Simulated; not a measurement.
# Al3Cu2: how settings move the results, part 2 of 2

The task, for Al3Cu2: see how the length of the Broyden history moves the results, then see how the mixing preconditioner moves the results.

DFT r2SCAN, scalar-relativistic, plane waves, PAW. The steps go on from the part before.

### Step 7. Summary: the length of the Broyden history

All start from plain superposed atomic densities. The mixer is switched to Broyden's for this series.

| length of the Broyden history | converged | SCF cycles | energy above the lowest (meV/atom) | CPU time |
| --- | --- | --- | --- | --- |
| 2 | yes | 14 | 0.00 | 1.8 min |
| 3 | yes | 13 | 0.00 | 1.8 min |
| 8 | yes | 13 | 0.00 | 1.8 min |
| 16 | yes | 13 | 0.00 | 1.7 min |

CPU times come from a shared host, so they are rough.

Residual dr2 (eV) at cycles 1, 3, 5 and 9:

| length of the Broyden history | 1 | 3 | 5 | 9 |
| --- | --- | --- | --- | --- |
| 2 | 2.4e+01 | 1.1e+00 | 4.1e-01 | 8.8e-05 |
| 3 | 2.4e+01 | 1.1e+00 | 3.2e-01 | 3.3e-04 |
| 8 | 2.4e+01 | 1.1e+00 | 3.2e-01 | 2.3e-05 |
| 16 | 2.4e+01 | 1.1e+00 | 3.2e-01 | 2.3e-05 |

### Step 8. Mixing preconditioner: none

File input.yaml:

```yaml
crystal:
  lattice:
    - [4.0919516368, 0.0, 0.0]
    - [-2.0459758184, 3.5437340685, 0.0]
    - [0.0, 0.0, 4.9927787]
  atoms:
    - { symbol: Al, position: [0.0, 0.0, 0.0] }
    - { symbol: Al, position: [0.3333333333, 0.6666666667, 0.34992535] }
    - { symbol: Al, position: [0.6666666667, 0.3333333333, 0.65007465] }
    - { symbol: Cu, position: [0.3333333333, 0.6666666667, 0.83951213] }
    - { symbol: Cu, position: [0.6666666667, 0.3333333333, 0.16048787] }
basis:
  ecutwfc: 500
kpoints:
  mp_grid: { grid: [12, 12, 8] }
hamiltonian:
  xc: r2scan
scf:
  occupations: { method: gaussian, width: 0.1 }
  mixing: { preconditioner: none }
  max_iter: 120
  lower_state_search: "off"
  initial_density: { chi_scale: 0, normalization: atom }
output:
  forces: true
  stress: true
  eigenvalues: true
```

Run with:

```sh
$ dft run input.yaml --threads 1 --pin off --max-ram 2560MiB --backend cpu --events-out ev --progress --plain --runs-dir out
```

The log of the run, shortened:

```text
Warning: RAYON_NUM_THREADS=1 ignored (pool sized by the plan → 1); use --threads N
[...]
Pseudopotentials: kind: paw
Pseudopotential: Al, paw, valence charge 3, recommended cutoff 500 eV (meta_gga), Al.paw
Pseudopotential: Cu, paw, valence charge 19, recommended cutoff 500 eV (meta_gga), Cu.paw
Functional definition: r2SCAN
[...]
Crystal: 5 atoms, lattice volume = 72.399 Å³
Basis set: ecut = 500 eV, 1861 PW (Γ), exchange–correlation on 120×120×160 points (64 copies of the dense FFT grid, shifted against one another)
Bands: 29, of which v1, the nominal top of the filled ones, is band 24 counted from 1 (23 counted from 0)
Symmetry: 12 space group operations
Space group: P-3m1 (ITA 164), of the structure as read, at distance tolerance 4.2e-5 Å
k-points: 131 of 1152
[...]
SCF iter   1: F=-14866.383856 eV  HF=-14887.531452 eV  |F-HF|=2.11e1  |Δ(HF+E_count)|=         —  Δρ=2.20e-1  dr2=2.43e1  dr2_τ=7.77e-2  ethr=3.10e-3  ⟨swp⟩=6.3  Hψ=17494  notcnv=0
[...]
SCF iter  11: F=-14884.674824 eV  HF=-14884.674824 eV  |F-HF|=7.33e-10  |Δ(HF+E_count)|=   3.59e-9  Δρ=1.26e-6  dr2=7.94e-10  dr2_τ=3.53e-12  ethr=5.08e-11  ⟨swp⟩=1.8  Hψ=10750  notcnv=0
[...]
SCF converged after 11 iterations
Free energy (F): -14884.674824 eV
[...]
E sigma→0 (E₀):  -14884.671849 eV
Entropy (-TS):   -0.005950 eV (-1.190 meV/atom)
Fermi energy:    11.320148 eV
[...]
--- Forces (eV/Å), atoms counted from 1 ---
  atom   1  Al     0.00000000    -0.00000000     0.00000000
  atom   2  Al    -0.00000000    -0.00000000     0.00207801
  atom   3  Al    -0.00000000     0.00000000    -0.00207801
  atom   4  Cu     0.00000000    -0.00000000     0.01713127
  atom   5  Cu    -0.00000000     0.00000000    -0.01713127
[...]
--- Stress (GPa, compression-positive) ---
        0.704479       0.000000      -0.000000
        0.000000       0.704479       0.000000
       -0.000000       0.000000       0.086674
  P = ⅓ Tr σ = 0.4985 GPa (4.985 kbar)
--- Band table (eV; the first three rows and the last of 131) ---
[...]
```

Run time: 92 s. Hardware: 1 thread of Intel Xeon at 2.50GHz (Skylake/Cascade Lake), shared host; peak memory 0.68 GiB.

Result: -2976.9344 eV/atom at zero smearing, pressure 0.50 GPa, largest force 0.017 eV/Å and no gap on the mesh.

### Step 9. Mixing preconditioner set to kerker-dos

Changes to input.yaml since step 8:

```diff
@@ -19,3 +19,3 @@
   occupations: { method: gaussian, width: 0.1 }
-  mixing: { preconditioner: none }
+  mixing: { preconditioner: kerker_dos }
   max_iter: 120
```

Run with:

```sh
$ dft run input.yaml --threads 1 --pin off --max-ram 2560MiB --backend cpu --events-out ev --progress --plain --runs-dir out
```

The log of the run, shortened:

```text
Warning: RAYON_NUM_THREADS=1 ignored (pool sized by the plan → 1); use --threads N
[...]
[... 4 set-up lines as earlier in the session ...]
[...]
Crystal: 5 atoms, lattice volume = 72.399 Å³
Basis set: ecut = 500 eV, 1861 PW (Γ), exchange–correlation on 120×120×160 points (64 copies of the dense FFT grid, shifted against one another)
Bands: 29, of which v1, the nominal top of the filled ones, is band 24 counted from 1 (23 counted from 0)
[... 2 set-up lines as earlier in the session ...]
k-points: 131 of 1152
[...]
SCF iter   1: F=-14866.383856 eV  HF=-14887.531452 eV  |F-HF|=2.11e1  |Δ(HF+E_count)|=         —  Δρ=2.20e-1  dr2=2.43e1  dr2_τ=7.77e-2  ethr=3.10e-3  ⟨swp⟩=6.3  Hψ=17494  notcnv=0
[...]
SCF iter  11: F=-14884.674824 eV  HF=-14884.674824 eV  |F-HF|=5.46e-11  |Δ(HF+E_count)|=   6.59e-8  Δρ=5.47e-7  dr2=3.34e-10  dr2_τ=8.44e-12  ethr=2.13e-10  ⟨swp⟩=3.0  Hψ=14199  notcnv=0
[...]
SCF converged after 11 iterations
Free energy (F): -14884.674824 eV
[...]
E sigma→0 (E₀):  -14884.671849 eV
Entropy (-TS):   -0.005950 eV (-1.190 meV/atom)
Fermi energy:    11.320145 eV
[...]
--- Forces (eV/Å), atoms counted from 1 ---
  atom   1  Al     0.00000000    -0.00000000     0.00000000
  atom   2  Al    -0.00000000    -0.00000000     0.00207510
  atom   3  Al    -0.00000000     0.00000000    -0.00207510
  atom   4  Cu     0.00000000    -0.00000000     0.01714015
  atom   5  Cu     0.00000000     0.00000000    -0.01714015
[...]
--- Stress (GPa, compression-positive) ---
        0.704493       0.000000      -0.000000
        0.000000       0.704493       0.000000
       -0.000000       0.000000       0.086734
  P = ⅓ Tr σ = 0.4986 GPa (4.986 kbar)
--- Band table (eV; the first three rows and the last of 131) ---
[...]
```

It took 95 s on 1 thread of Intel Xeon at 2.50GHz (Skylake/Cascade Lake), shared host; peak memory 0.69 GiB.

This run gives -2976.9344 eV/atom at zero smearing, pressure 0.50 GPa, largest force 0.017 eV/Å and no gap on the mesh.

### Step 10. Mixing preconditioner: ldos

Changes to input.yaml since step 9:

```diff
@@ -19,3 +19,3 @@
   occupations: { method: gaussian, width: 0.1 }
-  mixing: { preconditioner: kerker_dos }
+  mixing: { preconditioner: ldos }
   max_iter: 120
```

Run with:

```sh
$ dft run input.yaml --threads 1 --pin off --max-ram 2560MiB --backend cpu --events-out ev --progress --plain --runs-dir out
```

The log of the run, shortened:

```text
Warning: RAYON_NUM_THREADS=1 ignored (pool sized by the plan → 1); use --threads N
[...]
[... 4 set-up lines as earlier in the session ...]
[...]
Crystal: 5 atoms, lattice volume = 72.399 Å³
Basis set: ecut = 500 eV, 1861 PW (Γ), exchange–correlation on 120×120×160 points (64 copies of the dense FFT grid, shifted against one another)
Bands: 29, of which v1, the nominal top of the filled ones, is band 24 counted from 1 (23 counted from 0)
[... 2 set-up lines as earlier in the session ...]
k-points: 131 of 1152
[...]
SCF iter   1: F=-14866.383856 eV  HF=-14887.531452 eV  |F-HF|=2.11e1  |Δ(HF+E_count)|=         —  Δρ=2.20e-1  dr2=2.43e1  dr2_τ=7.77e-2  ethr=3.10e-3  ⟨swp⟩=6.3  Hψ=17494  notcnv=0
[...]
SCF iter   9: F=-14884.674824 eV  HF=-14884.674824 eV  |F-HF|=4.19e-8  |Δ(HF+E_count)|=   1.12e-7  Δρ=9.39e-6  dr2=5.10e-8  dr2_τ=3.57e-10  ethr=2.13e-10  ⟨swp⟩=8.0  Hψ=16837  notcnv=0
[...]
SCF converged after 9 iterations
Free energy (F): -14884.674824 eV
[...]
E sigma→0 (E₀):  -14884.671849 eV
Entropy (-TS):   -0.005950 eV (-1.190 meV/atom)
Fermi energy:    11.320171 eV
[...]
--- Forces (eV/Å), atoms counted from 1 ---
  atom   1  Al    -0.00000000     0.00000000     0.00000000
  atom   2  Al     0.00000000    -0.00000000     0.00208438
  atom   3  Al     0.00000000     0.00000000    -0.00208438
  atom   4  Cu     0.00000000    -0.00000000     0.01712349
  atom   5  Cu    -0.00000000     0.00000000    -0.01712349
[...]
--- Stress (GPa, compression-positive) ---
        0.704081       0.000000      -0.000000
        0.000000       0.704081      -0.000000
       -0.000000       0.000000       0.086255
  P = ⅓ Tr σ = 0.4981 GPa (4.981 kbar)
--- Band table (eV; the first three rows and the last of 131) ---
[...]
```

Wall time 81 s (1 thread of Intel Xeon at 2.50GHz (Skylake/Cascade Lake), shared host); peak memory 0.69 GiB.

Read-out: -2976.9344 eV/atom at zero smearing, pressure 0.50 GPa, largest force 0.017 eV/Å and no gap on the mesh.

### Step 11. Mixing preconditioner set to local-kerker

Changes to input.yaml since step 10:

```diff
@@ -19,3 +19,3 @@
   occupations: { method: gaussian, width: 0.1 }
-  mixing: { preconditioner: ldos }
+  mixing: { preconditioner: local_kerker }
   max_iter: 120
```

Run with:

```sh
$ dft run input.yaml --threads 1 --pin off --max-ram 2560MiB --backend cpu --events-out ev --progress --plain --runs-dir out
```

The log of the run, shortened:

```text
Warning: RAYON_NUM_THREADS=1 ignored (pool sized by the plan → 1); use --threads N
[...]
[... 4 set-up lines as earlier in the session ...]
[...]
Crystal: 5 atoms, lattice volume = 72.399 Å³
Basis set: ecut = 500 eV, 1861 PW (Γ), exchange–correlation on 120×120×160 points (64 copies of the dense FFT grid, shifted against one another)
Bands: 29, of which v1, the nominal top of the filled ones, is band 24 counted from 1 (23 counted from 0)
[... 2 set-up lines as earlier in the session ...]
k-points: 131 of 1152
[...]
SCF iter   1: F=-14866.383856 eV  HF=-14887.531452 eV  |F-HF|=2.11e1  |Δ(HF+E_count)|=         —  Δρ=2.20e-1  dr2=2.43e1  dr2_τ=7.77e-2  ethr=3.10e-3  ⟨swp⟩=6.3  Hψ=17494  notcnv=0
[...]
SCF iter  10: F=-14884.674824 eV  HF=-14884.674824 eV  |F-HF|=1.56e-8  |Δ(HF+E_count)|=   5.19e-7  Δρ=5.47e-6  dr2=1.96e-8  dr2_τ=1.13e-10  ethr=2.13e-10  ⟨swp⟩=8.7  Hψ=19017  notcnv=0
[...]
SCF converged after 10 iterations
Free energy (F): -14884.674824 eV
[...]
E sigma→0 (E₀):  -14884.671849 eV
Entropy (-TS):   -0.005950 eV (-1.190 meV/atom)
Fermi energy:    11.320161 eV
[...]
--- Forces (eV/Å), atoms counted from 1 ---
  atom   1  Al     0.00000000     0.00000000     0.00000000
  atom   2  Al     0.00000000    -0.00000000     0.00207546
  atom   3  Al     0.00000000     0.00000000    -0.00207546
  atom   4  Cu     0.00000000    -0.00000000     0.01711500
  atom   5  Cu     0.00000000     0.00000000    -0.01711500
[...]
--- Stress (GPa, compression-positive) ---
        0.704292       0.000000      -0.000000
        0.000000       0.704292       0.000000
       -0.000000       0.000000       0.086552
  P = ⅓ Tr σ = 0.4984 GPa (4.984 kbar)
--- Band table (eV; the first three rows and the last of 131) ---
[...]
```

Wall time 76 s (1 thread of Intel Xeon at 2.50GHz (Skylake/Cascade Lake), shared host); peak memory 0.68 GiB.

Result: -2976.9344 eV/atom at zero smearing, pressure 0.50 GPa, largest force 0.017 eV/Å and no gap on the mesh.

### Step 12. Summary: the mixing preconditioner

All start from plain superposed atomic densities.

| mixing preconditioner | converged | SCF cycles | energy above the lowest (meV/atom) | CPU time |
| --- | --- | --- | --- | --- |
| none | yes | 11 | 0.00 | 93 s |
| kerker-dos | yes | 11 | 0.00 | 95 s |
| ldos | yes | 9 | 0.00 | 81 s |
| local-kerker | yes | 10 | 0.00 | 76 s |

Times: CPU seconds on a shared machine, a rough guide.

Residual dr2 (eV) at cycles 1, 3, 5 and 9:

| mixing preconditioner | 1 | 3 | 5 | 9 |
| --- | --- | --- | --- | --- |
| none | 2.4e+01 | 5.7e+00 | 2.1e-01 | 1.1e-06 |
| kerker-dos | 2.4e+01 | 2.8e-01 | 7.6e-02 | 3.1e-07 |
| ldos | 2.4e+01 | 5.3e-01 | 3.9e-04 | 5.1e-08 |
| local-kerker | 2.4e+01 | 4.1e-01 | 7.7e-02 | 3.7e-06 |

### Step 13. Summary of results

What follows sums up all 2 parts.

| quantity | value |
| --- | --- |
| fewest cycles, length of the Broyden history | 13 with 3, 8 and 16 |
| fewest cycles, mixing preconditioner | 9 with ldos |

In words: Cycles by length of the Broyden history: 13 for 3, 8 and 16, up to 14 for 2. A difference of one cycle can be an accident of the threshold. The converged energies agree, as they must where the state is the same. Cycles by mixing preconditioner: 9 for ldos, up to 11 for none and kerker-dos. All converged runs end on the same energy: here the setting changes the path, not the answer.
